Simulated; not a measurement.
# SmSb: one candidate of a structure search

Aim: relax a trial structure of SmSb and see where it ends.

Computed with an electronic-structure code (DFT PBE, scalar-relativistic, plane waves, PAW; 4f electrons in the core of a trivalent norm-conserving potential, unless a step's input says otherwise).

## (1) The starting structure

It takes space group I4/mmm (No. 139, tetragonal). Conventional cell: a = 4.309 Å, b = 4.309 Å, c = 5.321 Å, α = 90.00°, β = 90.00°, γ = 90.00°. Sm (site symmetry 4/mmm) has 6 Sb at 2.66 to 3.05 Å in its first shell of neighbours. Sb (site symmetry 4/mmm) has 6 Sm at 2.66 to 3.05 Å in its first shell of neighbours.

Coordinates:

```
CELL_PARAMETERS angstrom
-2.15456 2.15456 2.66048
2.15456 -2.15456 2.66048
2.15456 2.15456 -2.66048
ATOMIC_POSITIONS crystal
Sm 0.50000 0.50000 0.00000
Sb 0.00000 0.00000 0.00000
```

A structure generator made this guess: species swapped into a database cell of NbH (I4/mmm, No. 139), with Sb on the Nb sites and Sm on the H sites. The dimensions are guesses.

## (2) Probe: one point on a coarse mesh

Contents of input.yaml:

```yaml
crystal:
  lattice:
    - [-2.15456048, 2.15456048, 2.66048056]
    - [2.15456048, -2.15456048, 2.66048056]
    - [2.15456048, 2.15456048, -2.66048056]
  atoms:
    - { symbol: Sm, position: [0.5, 0.5, 0.0] }
    - { symbol: Sb, position: [0.0, 0.0, 0.0] }
basis:
  ecutwfc: 690
kpoints:
  mp_grid: { grid: [6, 6, 6] }
hamiltonian:
  xc: pbe
  pseudopotentials:
    kind: paw
    paw: { Sm: "pseudopotentials/pbe/nc/lanthanide_3plus/Sm.nc.paw" }
scf:
  occupations: { method: gaussian, width: 0.1 }
  lower_state_search: "off"
output:
  forces: true
  stress: true
  eigenvalues: true
```

The run is started by

```
> dft run input.yaml --threads 1 --pin off --max-ram 2560MiB --backend cpu --events-out ev --progress --plain --runs-dir out
```

Log, shortened:

```text
[...]
SCF converged after 7 iterations
Free energy (F): -7575.657088 eV
[...]
E sigma→0 (E₀):  -7575.656023 eV
Entropy (-TS):   -0.002130 eV (-1.065 meV/atom)
Fermi energy:    13.638404 eV
[...]
--- Forces (eV/Å), atoms counted from 1 ---
  atom   1  Sm     0.00000000     0.00000000     0.00000000
  atom   2  Sb     0.00000000     0.00000000    -0.00000000
[...]
--- Stress (GPa, compression-positive) ---
        9.398909       0.000000       0.000000
        0.000000       9.398909       0.000000
        0.000000      -0.000000      61.398616
  P = ⅓ Tr σ = 26.7321 GPa (267.321 kbar)
--- Band table (eV; the first three rows and the last of 30) ---
  k-point 0: bands = ["-26.9349", "-14.8871", "-14.7843", "-14.7843", "-14.7599", "-14.7149", "-6.6230", "-6.3417", "-6.3417", "2.9659", "14.0530", "14.0530", "14.3899", "14.3899", "14.9409", "15.2197", "15.2387"]
[...]
```

Run time: 3.2 s. Hardware: 1 thread of Arm Neoverse V1, shared host; peak memory 0.32 GiB.

The probe gives pressure 26.7 GPa, largest force 0.00 eV/Å, gap on this mesh none (metal). A guess like this is first relaxed loosely on the coarse mesh.

(Part 1 of 3 ends here.)
